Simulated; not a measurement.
**CH₇BO₂Si: reading failed and doubtful runs**

3 inputs were typed for CH₇BO₂Si. Each is run as it stands; the log then has to tell whether the result can be used.

Program: an electronic-structure code, Gaussian basis. Level of theory: the settings change from run to run. These are calculated values, not measurements.

## Step 1: The molecule

The geometry comes from an earlier relaxation with PBE0-D4 in a triple-zeta def2 set; it is a stationary point, not always the lowest conformer.

SMILES `COBO[SiH3]`, 12 atoms, charge 0, spin multiplicity 1.

Atoms are counted from 1 here; the program's logs count them from 0.

Bond lengths: C1–O2 1.410 Å, C1–H6 1.094 Å, C1–H7 1.092 Å, C1–H8 1.092 Å, O2–B3 1.354 Å, B3–O4 1.355 Å, B3–H9 1.200 Å, O4–Si5 1.655 Å, Si5–H10 1.485 Å, Si5–H11 1.485 Å, Si5–H12 1.482 Å. Angles: O2–C1–H6 111.5°, O2–C1–H7 109.1°, O2–C1–H8 109.2°, H6–C1–H7 109.2°, H6–C1–H8 109.2°, H7–C1–H8 108.7°, C1–O2–B3 122.0°, O2–B3–O4 118.8°, O2–B3–H9 121.2°, O4–B3–H9 119.9°, B3–O4–Si5 129.8°, O4–Si5–H10 110.7°, O4–Si5–H11 110.6°, O4–Si5–H12 106.4°, H10–Si5–H11 109.6°, H10–Si5–H12 109.7°, H11–Si5–H12 109.7°.

## Step 2: Try 1

in.yaml reads:

```yaml
crystal:
  periodic: [false, false, false]
  atoms:
    - {symbol: C, position_ang: [-1.207447, -0.163396, 1.742518]}
    - {symbol: O, position_ang: [-0.408678, 0.133172, 0.627999]}
    - {symbol: B, position_ang: [-0.136016, -0.947891, -0.230948]}
    - {symbol: O, position_ang: [0.708380, -0.668253, -1.157666]}
    - {symbol: Si, position_ang: [1.283092, 0.736012, -1.767198]}
    - {symbol: H, position_ang: [-1.623877, -1.189717, 1.989360]}
    - {symbol: H, position_ang: [-0.674374, 0.358641, 2.738067]}
    - {symbol: H, position_ang: [-2.055543, 0.458531, 1.805149]}
    - {symbol: H, position_ang: [-0.594669, -2.038601, -0.025949]}
    - {symbol: H, position_ang: [0.389714, 1.824863, -1.938854]}
    - {symbol: H, position_ang: [2.338998, 1.270036, -0.628999]}
    - {symbol: H, position_ang: [1.997400, 0.406019, -2.818093]}
basis:
  gaussian: {orbitals: aug-cc-pVDZ}
total_charge: -1
magnetization: {spin_polarized: true, initial_magnetization: 2}
hamiltonian: {xc: {name: HF}}
correlation: {method: ccsd, electrons: outside_noble_gas}
accuracy: high
```

Launch:

```bash
> dft run in.yaml --threads 4 --pin off --events-out ev --progress --plain --max-ram 10444MiB
```

Log:

```text
Error: a molecule whose nuclei and cores have a total charge of 48 cannot have a net charge of -1 together with 2 unpaired electrons
```

Run time: 0.05 s. Hardware: 4 threads of AMD EPYC 9R45, shared host.

Diagnosis: Refused before any calculation. The number of unpaired electrons doesn't fit the electron count. Its coordinates are also moved off the relaxed structure (shortest distance 1.05 Å, against 1.09 Å), and have to be restored too. Cure: make charge and initial_magnetization agree: an even electron count takes an even number of unpaired electrons.

## Step 3: Try 2

in.yaml reads:

```yaml
crystal:
  periodic: [false, false, false]
  atoms:
    - {symbol: C, position_ang: [-1.243080, -0.089563, 1.810927]}
    - {symbol: O, position_ang: [-0.422472, 0.080781, 0.676437]}
    - {symbol: B, position_ang: [-0.146342, -0.939807, -0.169958]}
    - {symbol: O, position_ang: [0.648066, -0.703044, -1.242183]}
    - {symbol: Si, position_ang: [1.381800, 0.699228, -1.727755]}
    - {symbol: H, position_ang: [-1.592010, -1.122094, 1.901081]}
    - {symbol: H, position_ang: [-0.676182, 0.176612, 2.705375]}
    - {symbol: H, position_ang: [-2.106122, 0.574766, 1.731927]}
    - {symbol: H, position_ang: [-0.589902, -2.039433, 0.015261]}
    - {symbol: H, position_ang: [0.373322, 1.757588, -1.986063]}
    - {symbol: H, position_ang: [2.344558, 1.168717, -0.699795]}
    - {symbol: H, position_ang: [2.105265, 0.381049, -2.981352]}
basis:
  gaussian: {orbitals: ANO-RCC-VTZP}
total_charge: 2
hamiltonian: {xc: {name: PBEsol}}
```

The command is unchanged.

Log:

```text
Functional definition: PBEsol
  name "PBEsol"
  cite "Perdew et al., Phys. Rev. Lett. 100, 136406 (2008) doi:10.1103/PhysRevLett.100.136406"
  cite "Perdew, Burke & Ernzerhof, Phys. Rev. Lett. 77, 3865 (1996) doi:10.1103/PhysRevLett.77.3865"
  parent pbesol
  exchange = pbesol_x
  correlation = pbesol_c
1665 factors; their error is unknown
mean field evaluation 1: about -13704.3398 eV, gradient 1.4e2 eV
mean field evaluation 2: about -12880.1256 eV, gradient 4.6e2 eV
mean field evaluation 4: about -13666.0173 eV, gradient 1.8e2 eV
mean field evaluation 8: about -13746.7905 eV, gradient 2.6e1 eV
mean field evaluation 16: about -13748.8504 eV, gradient 1.8e1 eV
mean field evaluation 32: about -13743.8451 eV, gradient 3.1e1 eV
mean field evaluation 64: about -13750.4363 eV, gradient 2.3e0 eV
mean field -13750.48296997 eV, -505.3209287344 hartree, gradient 9.0e-6 eV, S^2 0.000000; 6 other end points of the search recorded, 0 dependent functions left out
reference -13750.48301857 eV, -505.3209305204 hartree; 23, 23 occupied and 229, 229 virtual orbitals, 1665 factors
Total energy: -13750.48301857 eV, -505.3209305204 hartree
Relativity: scalar
```

Run time: 12 s. Hardware: 4 threads of AMD EPYC 9R45, shared host; peak memory 1 GiB.

Diagnosis: It ended without an error, which proves nothing about the input. The charge is far from anything that the molecule holds. It asks for charge +2; the species has 0. Its energy belongs to another ion. To mend it, type the charge that the molecule really has.

## Step 4: Try 3

in.yaml reads:

```yaml
crystal:
  periodic: [false, false, false]
  atoms:
    - {symbol: C, position_ang: [-2.349081, -0.169250, 3.422158]}
    - {symbol: O, position_ang: [-0.798357, 0.152654, 1.278281]}
    - {symbol: B, position_ang: [-0.276546, -1.775978, -0.321175]}
    - {symbol: O, position_ang: [1.224667, -1.328562, -2.347387]}
    - {symbol: Si, position_ang: [2.611224, 1.321349, -3.264986]}
    - {symbol: H, position_ang: [-3.008463, -2.120451, 3.592525]}
    - {symbol: H, position_ang: [-1.277800, 0.333748, 5.112420]}
    - {symbol: H, position_ang: [-3.979996, 1.086151, 3.272869]}
    - {symbol: H, position_ang: [-1.114754, -3.853971, 0.028839]}
    - {symbol: H, position_ang: [0.705477, 3.321361, -3.753118]}
    - {symbol: H, position_ang: [4.430574, 2.208555, -1.322422]}
    - {symbol: H, position_ang: [3.978377, 0.720078, -5.633942]}
basis:
  gaussian: {orbitals: def2-SVP}
magnetization: {spin_polarized: true, initial_magnetization: 0}
hamiltonian: {xc: {name: HSE06}}
```

The command is unchanged.

Log, shortened:

```text
Functional definition: HSE06
  name "HSE06"
  cite "Heyd, Scuseria & Ernzerhof, J. Chem. Phys. 118, 8207 (2003) doi:10.1063/1.1564060"
  cite "Krukau, Vydrov, Izmaylov & Scuseria, J. Chem. Phys. 125, 224106 (2006) doi:10.1063/1.2404663"
  cite "Heyd & Scuseria, J. Chem. Phys. 120, 7274 (2004) doi:10.1063/1.1668634"
  cite "Ernzerhof & Perdew, J. Chem. Phys. 109, 3313 (1998) doi:10.1063/1.476928"
  cite "Perdew, Burke & Ernzerhof, Phys. Rev. Lett. 77, 3865 (1996) doi:10.1103/PhysRevLett.77.3865"
  parent pbe
[...]
  # The whole range is PBE's own exchange, as in plane waves. The composition of these papers is wPBEh.
[...]
1077 factors; integrals over basis functions are off by at most 6.7e-4 eV
109 factors; integrals over basis functions are off by at most 3.3e-6 eV
[...]
mean field -13742.62165657 eV, -505.0320307955 hartree, gradient 2.5e-6 eV, S^2 4.712035; 22 other end points of the search recorded, 0 dependent functions left out
reference -13742.62174022 eV, -505.0320338694 hartree; 24, 24 occupied and 85, 85 virtual orbitals, 1077 factors
Total energy: -13742.62174022 eV, -505.0320338694 hartree
```

It took 22 s on 4 threads of AMD EPYC 9R45, shared host.

What is wrong: It ended without an error, which proves nothing about the input. The coordinates are in bohr but typed as ångström. The shortest distance is 2.06 Å (C1–H7), against 1.09 Å in the relaxed molecule. Its energy is no property of the relaxed molecule. To mend it, take the coordinates from the file in ångström.

## Step 5: How the tries ended

```csv
try,level,ended,cause,time
1,CCSD/aug-cc-pVDZ,refused,the number of unpaired electrons doesn't fit the electron count,0.05 s
2,PBEsol/ANO-RCC-VTZP,converged,the charge is far from anything that the molecule holds,12 s
3,HSE06/def2-SVP,converged,the coordinates are in bohr but typed as ångström,22 s
```

**Reading.** 1 refused, 2 converged. A refusal costs next to no computing time. The dangerous case is the input that converges on a wrong geometry, charge, spin, basis or grid: often only a look at the input shows it.
